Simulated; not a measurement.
# YAl3: how the settings move a relaxation

Aim: see which settings change the result for YAl3, by how much, and at what cost.

Method: reference: DFT, r2SCAN, PAW with the program's default frozen-core files, scalar-relativistic.

**1. The system as given**

Symmetry: Pm-3m, No. 221, cubic system. The conventional cell has a = 4.240 Å, b = 4.240 Å, c = 4.240 Å, α = 90.00°, β = 90.00°, γ = 90.00°. Y (site symmetry m-3m) has 12 Al at 3.00 Å as nearest neighbours. Al (site symmetry 4/mmm) is surrounded by 4 Y at 3.00 Å and 8 Al at 3.00 Å.

As a file:

```
CELL_PARAMETERS angstrom
4.24003 0.00000 0.00000
0.00000 4.24003 0.00000
0.00000 0.00000 4.24003
ATOMIC_POSITIONS crystal
Y 0.00000 0.00000 0.00000
Al 0.00000 0.50000 0.50000
Al 0.50000 0.50000 0.00000
Al 0.50000 0.00000 0.50000
```

**2. Baseline**

input.yaml

```yaml
crystal:
  lattice:
    - [4.24003056, 0.0, 0.0]
    - [0.0, 4.24003056, 0.0]
    - [0.0, 0.0, 4.24003056]
  atoms:
    - { symbol: "Y", position: [0.0, 0.0, 0.0] }
    - { symbol: Al, position: [0.0, 0.5, 0.5] }
    - { symbol: Al, position: [0.5, 0.5, 0.0] }
    - { symbol: Al, position: [0.5, 0.0, 0.5] }
kpoints:
  mp_grid: { grid: [9, 9, 9] }
scf:
  occupations: { method: fermi_dirac, width: 0.05 }
hamiltonian:
  xc: r2scan
  pseudopotentials: { kind: paw }
output:
  forces: true
  stress: true
  write_density: true
  write_potential: true
  elf: true
  volumetric_format: npy
relax:
  f_tol: 0.005
  max_steps: 50
  cell: {}
```

Run with:

```sh
> dft run input.yaml --threads 1 --pin off --max-ram 3072MiB --backend cpu --events-out ev --progress --plain --runs-dir out
```

The main lines of its log:

```text
[...]
Basis set: ecut = 500 eV, 1935 PW (Γ), exchange–correlation on 128×128×128 points (64 copies of the dense FFT grid, shifted against one another)
[...]
k-points: 35 of 729
[...]
SCF iter   1: F=—  HF=-5482.648329 eV  |F-HF|=—  |Δ(HF+E_count)|=         —  Δρ=4.15e-3  dr2=1.53e-2  dr2_τ=1.79e-2  ethr=1.77e-3  ⟨swp⟩=5.8  Hψ=2919  notcnv=0
preconditioner: auto → Kerker (q_TF=auto, 2.183 Å⁻¹)  [metal: Δε(μ)=0.022 eV  Ē_g=6.073 eV  σ=0.050 eV  W_gap=0.11  n_scr=18 (ndim 8)  ℏωp=14.7 eV  f_vac=0.000  D(μ)=2.04/eV (n_scr^D=18)]
SCF iter   2: F=—  HF=-5482.732801 eV  |F-HF|=—  |Δ(HF+E_count)|=   8.45e-2  Δρ=2.97e-3  dr2=7.28e-3  dr2_τ=6.20e-5  ethr=7.66e-5  ⟨swp⟩=2.0  Hψ=1260  notcnv=0
[...]
relax step   1: F+E_penalty+E_count = -5482.73255726 eV  Δ(F+E_penalty+E_count) = +0.000e0 eV  max|allowed force component| = 5.465e-31 eV/Å  Δτ_max = 0.0000 Å  P = +0.242 GPa  Ω = 76.227 Å³  (7 SCF iters, dr2 threshold 1.00e-7 eV, accepted)
[...]
relax step   2: F+E_penalty+E_count = -5482.73255120 eV  Δ(F+E_penalty+E_count) = +6.061e-6 eV  max|allowed force component| = 1.767e-31 eV/Å  Δτ_max = 0.0000 Å  P = -0.210 GPa  Ω = 76.648 Å³  energy of the carried Pulay correction = -4.441e-5 eV  (4 SCF iters
[...]
relax step   3: F+E_penalty+E_count = -5482.73270204 eV  Δ(F+E_penalty+E_count) = -1.508e-4 eV  max|allowed force component| = 3.205e-31 eV/Å  Δτ_max = 0.0000 Å  P = -0.001 GPa  Ω = 76.451 Å³  energy of the carried Pulay correction = -2.372e-5 eV  (4 SCF iters
[...]
SCF iter   4: F=—  HF=-5482.732728 eV  |F-HF|=—  |Δ(HF+E_count)|=  6.87e-10  Δρ=2.61e-7  dr2=6.58e-11  dr2_τ=2.53e-12  ethr=1.00e-12  ⟨swp⟩=6.4  Hψ=2248  notcnv=0
SCF iter   5: F=-5482.732728 eV  HF=-5482.732728 eV  |F-HF|=3.64e-12  |Δ(HF+E_count)|=  1.66e-10  Δρ=6.46e-8  dr2=4.57e-12  dr2_τ=2.83e-13  ethr=1.00e-12  ⟨swp⟩=5.6  Hψ=1943  notcnv=0
[...]
relax step   4: F+E_penalty+E_count = -5482.73272783 eV  Δ(F+E_penalty+E_count) = -2.579e-5 eV  max|allowed force component| = 3.164e-31 eV/Å  Δτ_max = 0.0000 Å  P = -0.001 GPa  Ω = 76.451 Å³  stress off target by 1.12e-3 GPa  SCF on the basis re-selected at t
[...]
SCF converged after 5 iterations
Free energy (F): -5482.732728 eV
[...]
E sigma→0 (E₀):  -5482.725148 eV
[...]
Fermi energy:    9.170900 eV
[...]
  P = ⅓ Tr σ = -0.0011 GPa (-0.011 kbar)
[...]
--- Relaxed structure (3 steps of the walk, 3 accepted, 1 SCFs on fresh bases) ---
[...]
```

Run time: 7.9 s. Hardware: 1 thread of AMD EPYC 9R45 (Zen 5), shared host; peak memory 0.56 GiB.

**3. Changed: occupations.method tetrahedron, width left out**

Edit input.yaml of step 2 so:

```diff
@@ -13,3 +13,3 @@
 scf:
-  occupations: { method: fermi_dirac, width: 0.05 }
+  occupations: { method: tetrahedron }
 hamiltonian:
@@ -20,6 +20,2 @@
   stress: true
-  write_density: true
-  write_potential: true
-  elf: true
-  volumetric_format: npy
 relax:
```

Run with:

```sh
> dft run input.yaml --threads 1 --pin off --max-ram 3072MiB --backend cpu --events-out ev --progress --plain --runs-dir out
```

What it wrote:

```text
Warning: relax: with tetrahedron occupations the Hellmann–Feynman forces and the energy need not agree along the walk (scf.occupations.method in the input reference, under Limitations); prefer a smearing scheme for the relaxation and re-run the relaxed geometry with tetrahedron occupations for the final energies/DOS
Warning: output.forces, output.stress, relax.cell or npt_langevin: where a Kohn–Sham band that disperses or a degenerate level is filled in part under the method tetrahedron, the forces or the stress that this run publishes need not agree with its energy (scf.occupations.method in the input reference, under Limitations); prefer a smearing scheme for the forces or the stress
Engine: dft
Pseudopotentials: kind: paw
Pseudopotential: Y, paw, valence charge 11, recommended cutoff 500 eV (meta_gga)
Pseudopotential: Al, paw, valence charge 3, recommended cutoff 500 eV (meta_gga)
Functional definition: r2SCAN
  parameter k0 = 0.174
  parameter k1 = 0.065
  parameter a1 = 4.9479
  exchange = r2scan_x(k0 = k0, k1 = k1, a1 = a1)
  correlation = r2scan_c
Crystal: 4 atoms, lattice volume = 76.227 Å³
Basis set: ecut = 500 eV, 1935 PW (Γ), exchange–correlation on 128×128×128 points (64 copies of the dense FFT grid, shifted against one another)
Bands: 14, of which v1, the nominal top of the filled ones, is band 10 counted from 1 (9 counted from 0)
Symmetry: 48 space group operations
Space group: Pm-3m (ITA 221), of the structure as read, at distance tolerance 4.2e-5 Å
k-points: 35 of 729
Non-local potential: Y, projectors of the file, l = 0: 3, l = 1: 2, l = 2: 2, l = 3: 1
Non-local potential: Al, projectors of the file, l = 0: 2, l = 1: 2, l = 2: 1
PAW form: soft (Blöchl's): semilocal exchange-correlation on the pseudo side does not see the compensation charge
PAW frozen core: Y, regenerated for the run's functional (the file was generated under x = pbe(κ = 0.804, μ = 0.2195149727645171), c = pbe(β = 0.06672455060314922))
PAW frozen core: Al, regenerated for the run's functional (the file was generated under x = pbe(κ = 0.804, μ = 0.2195149727645171), c = pbe(β = 0.06672455060314922))
PAW one-centre angular grid: Y, 590 points (default); XC on 160 Gauss nodes
PAW one-centre angular grid: Al, 302 points (default); XC on 160 Gauss nodes
Initial density: superposition of atomic densities (neutral atoms: chi_scale 0, normalization atom), corrected by the library's trained network
Initial wavefunctions: pseudopotential atomic-orbital guess
Functional: x = r2scan, c = r2scan; τ floored in thin density (d = 2e-4 eV/Å³)
SCF iter   1: F=—  HF=-5482.651053 eV  |F-HF|=—  |Δ(HF+E_count)|=         —  Δρ=4.27e-3  dr2=1.86e-2  dr2_τ=1.82e-2  ethr=1.77e-3  ⟨swp⟩=6.2  Hψ=3031  notcnv=0
preconditioner: auto → Kerker (q_TF=auto, 2.183 Å⁻¹)  [metal: no gap  n_scr=18 (ndim 8)  ℏωp=14.7 eV  f_vac=0.000]
SCF iter   2: F=—  HF=-5482.735133 eV  |F-HF|=—  |Δ(HF+E_count)|=   8.41e-2  Δρ=3.02e-3  dr2=8.26e-3  dr2_τ=6.93e-5  ethr=9.29e-5  ⟨swp⟩=2.0  Hψ=1257  notcnv=0
SCF iter   3: F=—  HF=-5482.734688 eV  |F-HF|=—  |Δ(HF+E_count)|=   4.45e-4  Δρ=4.65e-4  dr2=2.46e-4  dr2_τ=8.08e-5  ethr=4.13e-5  ⟨swp⟩=2.0  Hψ=840  notcnv=0
SCF iter   4: F=—  HF=-5482.734922 eV  |F-HF|=—  |Δ(HF+E_count)|=   2.33e-4  Δρ=1.86e-4  dr2=4.52e-5  dr2_τ=4.14e-7  ethr=1.23e-6  ⟨swp⟩=2.2  Hψ=875  notcnv=0
SCF iter   5: F=—  HF=-5482.734972 eV  |F-HF|=—  |Δ(HF+E_count)|=   5.03e-5  Δρ=5.74e-5  dr2=2.14e-6  dr2_τ=4.30e-7  ethr=2.26e-7  ⟨swp⟩=2.3  Hψ=853  notcnv=0
SCF iter   6: F=—  HF=-5482.734970 eV  |F-HF|=—  |Δ(HF+E_count)|=   1.64e-6  Δρ=2.66e-5  dr2=6.35e-7  dr2_τ=7.43e-9  ethr=1.07e-8  ⟨swp⟩=2.0  Hψ=840  notcnv=0
SCF iter   7: F=—  HF=-5482.734970 eV  |F-HF|=—  |Δ(HF+E_count)|=   6.03e-7  Δρ=4.26e-6  dr2=1.85e-8  dr2_τ=2.12e-9  ethr=3.18e-9  ⟨swp⟩=2.6  Hψ=875  notcnv=0
SCF iter   8: F=—  HF=-5482.734970 eV  |F-HF|=—  |Δ(HF+E_count)|=   5.84e-8  Δρ=2.00e-6  dr2=2.50e-9  dr2_τ=6.64e-11  ethr=9.25e-11  ⟨swp⟩=2.7  Hψ=877  notcnv=0
SCF iter   9: F=—  HF=-5482.734970 eV  |F-HF|=—  |Δ(HF+E_count)|=   9.62e-8  Δρ=3.93e-7  dr2=1.61e-10  dr2_τ=5.48e-12  ethr=1.25e-11  ⟨swp⟩=3.0  Hψ=967  notcnv=0
SCF iter  10: F=-5482.734970 eV  HF=-5482.734970 eV  |F-HF|=1.82e-12  |Δ(HF+E_count)|=   6.96e-8  Δρ=5.25e-8  dr2=3.10e-12  dr2_τ=7.05e-14  ethr=1.00e-12  ⟨swp⟩=4.0  Hψ=1670  notcnv=0
SCF 1 converged in 10 iterations: F = -5482.734970 eV  dr2 = 3.10e-12
relax step   1: F+E_penalty+E_count = -5482.73496965 eV  Δ(F+E_penalty+E_count) = +0.000e0 eV  max|allowed force component| = 1.233e-30 eV/Å  Δτ_max = 0.0000 Å  P = +0.163 GPa  Ω = 76.227 Å³  (10 SCF iters, accepted)
Crystal: 4 atoms, lattice volume = 76.510 Å³
Initial density: handed on by an earlier stage of this run
Initial wavefunctions: those handed on with the density
iter 1 solved again at ethr=2.33e-7 eV; its pass at ethr=3.10e-3 eV (dr2=4.65e-5 eV) is discarded
SCF iter   1: F=—  HF=-5482.734878 eV  |F-HF|=—  |Δ(HF+E_count)|=         —  Δρ=1.48e-4  dr2=5.20e-5  dr2_τ=1.15e-4  ethr=2.33e-7  ⟨swp⟩=2.2  Hψ=3475  notcnv=0
preconditioner: auto → Kerker (q_TF=auto, 2.182 Å⁻¹)  [metal: no gap  n_scr=18 (ndim 8)  ℏωp=14.7 eV  f_vac=0.000]
SCF iter   2: F=—  HF=-5482.735046 eV  |F-HF|=—  |Δ(HF+E_count)|=   1.68e-4  Δρ=7.62e-5  dr2=1.22e-5  dr2_τ=3.98e-7  ethr=2.33e-7  ⟨swp⟩=2.1  Hψ=985  notcnv=0
SCF iter   3: F=—  HF=-5482.735028 eV  |F-HF|=—  |Δ(HF+E_count)|=   1.79e-5  Δρ=2.61e-5  dr2=1.01e-6  dr2_τ=5.38e-8  ethr=6.09e-8  ⟨swp⟩=2.0  Hψ=813  notcnv=0
SCF iter   4: F=—  HF=-5482.735023 eV  |F-HF|=—  |Δ(HF+E_count)|=   4.76e-6  Δρ=8.47e-6  dr2=7.60e-8  dr2_τ=4.40e-9  ethr=5.06e-9  ⟨swp⟩=2.1  Hψ=823  notcnv=0
SCF iter   5: F=—  HF=-5482.735023 eV  |F-HF|=—  |Δ(HF+E_count)|=   4.10e-7  Δρ=2.20e-6  dr2=4.53e-9  dr2_τ=1.86e-10  ethr=3.80e-10  ⟨swp⟩=2.2  Hψ=848  notcnv=0
SCF iter   6: F=—  HF=-5482.735023 eV  |F-HF|=—  |Δ(HF+E_count)|=   1.08e-7  Δρ=5.02e-7  dr2=3.26e-10  dr2_τ=3.78e-12  ethr=2.27e-11  ⟨swp⟩=2.6  Hψ=872  notcnv=0
SCF iter   7: F=-5482.735023 eV  HF=-5482.735023 eV  |F-HF|=9.09e-13  |Δ(HF+E_count)|=   1.04e-8  Δρ=1.05e-7  dr2=1.04e-11  dr2_τ=9.62e-13  ethr=1.00e-12  ⟨swp⟩=4.9  Hψ=1747  notcnv=0
SCF 2 converged in 7 iterations: F = -5482.735023 eV  dr2 = 1.04e-11
relax step   2: F+E_penalty+E_count = -5482.73502266 eV  Δ(F+E_penalty+E_count) = -5.301e-5 eV  max|allowed force component| = 1.356e-31 eV/Å  Δτ_max = 0.0000 Å  P = -0.146 GPa  Ω = 76.510 Å³  energy of the carried Pulay correction = -2.987e-5 eV  (7 SCF iters, accepted)
Crystal: 4 atoms, lattice volume = 76.376 Å³
iter 1 solved again at ethr=5.19e-8 eV; its pass at ethr=3.10e-3 eV (dr2=1.04e-5 eV) is discarded
SCF iter   1: F=—  HF=-5482.735001 eV  |F-HF|=—  |Δ(HF+E_count)|=         —  Δρ=7.00e-5  dr2=1.16e-5  dr2_τ=2.56e-5  ethr=5.19e-8  ⟨swp⟩=2.2  Hψ=3476  notcnv=0
SCF iter   2: F=—  HF=-5482.735056 eV  |F-HF|=—  |Δ(HF+E_count)|=   5.50e-5  Δρ=3.61e-5  dr2=2.72e-6  dr2_τ=8.98e-8  ethr=5.19e-8  ⟨swp⟩=2.1  Hψ=986  notcnv=0
SCF iter   3: F=—  HF=-5482.735064 eV  |F-HF|=—  |Δ(HF+E_count)|=   7.32e-6  Δρ=1.23e-5  dr2=2.23e-7  dr2_τ=1.18e-8  ethr=1.36e-8  ⟨swp⟩=2.0  Hψ=815  notcnv=0
SCF iter   4: F=—  HF=-5482.735065 eV  |F-HF|=—  |Δ(HF+E_count)|=   1.43e-6  Δρ=3.99e-6  dr2=1.67e-8  dr2_τ=9.67e-10  ethr=1.12e-9  ⟨swp⟩=2.1  Hψ=825  notcnv=0
SCF iter   5: F=—  HF=-5482.735065 eV  |F-HF|=—  |Δ(HF+E_count)|=   2.16e-7  Δρ=1.04e-6  dr2=1.01e-9  dr2_τ=4.07e-11  ethr=8.35e-11  ⟨swp⟩=2.3  Hψ=849  notcnv=0
SCF iter   6: F=—  HF=-5482.735065 eV  |F-HF|=—  |Δ(HF+E_count)|=   4.98e-8  Δρ=2.34e-7  dr2=7.10e-11  dr2_τ=8.23e-13  ethr=5.03e-12  ⟨swp⟩=2.6  Hψ=873  notcnv=0
SCF iter   7: F=-5482.735065 eV  HF=-5482.735065 eV  |F-HF|=3.64e-12  |Δ(HF+E_count)|=   4.89e-9  Δρ=4.96e-8  dr2=2.33e-12  dr2_τ=2.07e-13  ethr=1.00e-12  ⟨swp⟩=4.0  Hψ=1566  notcnv=0
SCF 3 converged in 7 iterations: F = -5482.735065 eV  dr2 = 2.33e-12
relax step   3: F+E_penalty+E_count = -5482.73506529 eV  Δ(F+E_penalty+E_count) = -4.263e-5 eV  max|allowed force component| = 2.835e-31 eV/Å  Δτ_max = 0.0000 Å  P = -0.000 GPa  Ω = 76.376 Å³  energy of the carried Pulay correction = -1.573e-5 eV  (7 SCF iters, accepted)
Initial wavefunctions: pseudopotential atomic-orbital guess (no wavefunctions were taken with the density)
iter 1 solved again at ethr=8.29e-9 eV; its pass at ethr=3.10e-3 eV (dr2=1.66e-6 eV) is discarded
SCF iter   1: F=—  HF=-5482.735081 eV  |F-HF|=—  |Δ(HF+E_count)|=         —  Δρ=2.36e-6  dr2=4.35e-10  dr2_τ=4.08e-9  ethr=8.29e-9  ⟨swp⟩=3.8  Hψ=4826  notcnv=0
SCF iter   2: F=—  HF=-5482.735081 eV  |F-HF|=—  |Δ(HF+E_count)|=   1.48e-8  Δρ=1.25e-6  dr2=1.25e-10  dr2_τ=1.85e-10  ethr=2.18e-12  ⟨swp⟩=2.9  Hψ=1089  notcnv=0
SCF iter   3: F=-5482.735081 eV  HF=-5482.735081 eV  |F-HF|=9.09e-12  |Δ(HF+E_count)|=   1.78e-8  Δρ=4.85e-8  dr2=6.18e-13  dr2_τ=1.12e-12  ethr=1.00e-12  ⟨swp⟩=4.0  Hψ=1700  notcnv=0
SCF 4 converged in 3 iterations: F = -5482.735081 eV  dr2 = 6.18e-13
relax step   4: F+E_penalty+E_count = -5482.73508131 eV  Δ(F+E_penalty+E_count) = -1.602e-5 eV  max|allowed force component| = 3.369e-31 eV/Å  Δτ_max = 0.0000 Å  P = -0.000 GPa  Ω = 76.376 Å³  stress off target by 4.81e-4 GPa  SCF on the basis re-selected at this cell (its energy is not comparable with the rows above)  (3 SCF iters)
basis re-selected at this cell: Δ(F+E_penalty+E_count) = -1.602e-5 eV, ΔP = -0.000 GPa vs the last step (what re-selecting the basis moved, of the pressure what is left beyond the Pulay correction that the steps carried, after the strain that the cell walked since its last selection, with what the two solves' SCF thresholds leave and, on support functions, any second-order correction that the steps lacked; it is no measure of the basis error at this ecutwfc). This SCF's stress stands 4.81e-4 GPa from its target on what of the cell is left free (relax.cell.stress_tol is 5.00e-2 GPa) and its largest allowed force component is 3.37e-31 eV/Å (relax.f_tol is 5.00e-3 eV/Å): within both
SCF converged after 3 iterations
Stability not checked: this state was not tested for a lower state beside it, because cold or Methfessel-Paxton smearing, or corrected tetrahedra, fill the levels in a way that the test cannot read (fill_not_monotonic; see scf.lower_state_search)
Free energy (F): -5482.735081 eV
Harris-Foulkes:  -5482.735081 eV  (|F-HF|=9.09e-12)
Internal energy: -5482.735186 eV  (E = F + TS)
E sigma→0 (E₀):  -5482.735081 eV
Entropy (-TS):   0.000105 eV (0.026 meV/atom)
Fermi energy:    9.141817 eV
--- Per-component energies (eV) ---
  E_band       = -85.870032
  E_kinetic    = 376.336277
  E_local      = -691.389166  (includes V_loc(G=0)·N_el)
  E_nonlocal   = 79.141287
  E_hartree    = 255.530318
  E_xc         = -279.011206
  E_vxc        = -316.422882  (∫ρ·V_xc dr)
  E_paw        = -4261.318121  (= ΣΔE_a)
  E_vpaw       = -60.163209  (= ΣTr[D̂ρ^β])
  E_aug_tail   = 0.000001  (compensation charges beyond the density's cutoff)
  E_vtau       = 15.567010  (kinetic-family band-sum trace: ∫τ·v_τ [+ j·A + Jᵃ·Aᵃ] dr)
  E_ewald      = -961.690299
  E_core_change = -0.334278  (= ΣΔE_core)
  E_smearing   = 0.000105  (= −TS)
  E_closure    = 0.000000  (closes the sum)
  Σ components = -5482.735081   (vs F -5482.735081, Δ=0.00e0)
--- Forces (eV/Å), atoms counted from 1 ---
  atom   1  Y      0.00000000    -0.00000000     0.00000000
  atom   2  Al     0.00000000     0.00000000    -0.00000000
  atom   3  Al    -0.00000000    -0.00000000     0.00000000
  atom   4  Al     0.00000000    -0.00000000     0.00000000
  max |Σ_I F_I| component: 3.70e-31 eV/Å
--- Stress (GPa, compression-positive) ---
       -0.000481       0.000000       0.000000
        0.000000      -0.000481      -0.000000
        0.000000      -0.000000      -0.000481
  P = ⅓ Tr σ = -0.0005 GPa (-0.005 kbar)
--- Band table (eV; the first three rows and the last of 35) ---
  k-point 0: bands = ["-34.1075", "-13.5830", "-13.5830", "-13.5830", "-0.7700", "6.1899", "6.1899", "7.5072", "7.5072", "7.5072", "11.0281", "11.0281", "11.0281", "11.0669"]
  k-point 1: bands = ["-34.1070", "-13.5957", "-13.5819", "-13.5819", "-0.6474", "5.5397", "6.2830", "7.4827", "7.4827", "7.9276", "10.8533", "10.8533", "11.0832", "11.5211"]
  k-point 2: bands = ["-34.1060", "-13.6276", "-13.5791", "-13.5791", "-0.2872", "4.3919", "6.5541", "7.4113", "7.4113", "8.6623", "10.5842", "10.5842", "11.2331", "11.5354"]
  k-point 34: bands = ["-34.0974", "-13.6548", "-13.6541", "-13.6541", "3.5046", "4.0824", "4.0824", "5.2674", "6.6268", "6.7198", "6.7198", "11.4084", "13.2892", "13.2892"]
--- Relaxed structure (3 steps of the walk, 3 accepted, 1 SCFs on fresh bases) ---
  F+E_penalty+E_count = -5482.73508131 eV   max|allowed force component| = 3.369e-31 eV/Å   (the final SCF, on the basis selected at the relaxed cell)
  cell:  # Å, volume = 76.3756 Å³
    - [4.2427908552627756, 1.6450651608307639e-34, -1.2037062152420224e-34]
    - [1.6450651608307639e-34, 4.2427908552627756, 0.0]
    - [-1.2037062152420224e-34, 0.0, 4.2427908552627756]
  atoms:
    - { symbol: Y, position: [8.575871817598722e-37, -1.8482482365640969e-37, 2.9571971784938414e-38] }
    - { symbol: Al, position: [-1.1533068996112059e-36, 0.5, 0.5] }
    - { symbol: Al, position: [0.5, 0.5, -1.4785985892474508e-37] }
    - { symbol: Al, position: [0.5, -4.805445415042615e-37, 0.5] }
```

It took 7.9 s on 1 thread of AMD EPYC 9R45 (Zen 5), shared host; peak memory 0.55 GiB.

Changing the smearing moves the energy by -2.5 meV/atom (σ→0 values), and the final volume goes from 76.45 to 76.38 Å³.

**4. All runs together**

| run | ending | energy change | pressure (GPa) | gap (eV) | force (eV/Å) | cycles | time |
| --- | --- | --- | --- | --- | --- | --- | --- |
| reference | converged | 0 | 0.0 | 0.00 | 0.00 | 20 | 7.9 s |
| 1: occupations.method tetrahedron, width left out | converged | -2.5 meV/atom (σ→0) | 0.0 | 0.00 | 0.00 | 27 | 7.9 s |

Times don't compare one to one where runs were asked for different outputs or read a saved state (see the inputs); cycles may leave out searches for a lower state.

Changing the smearing moves the energy by -2.5 meV/atom (σ→0 values), and the final volume goes from 76.45 to 76.38 Å³.
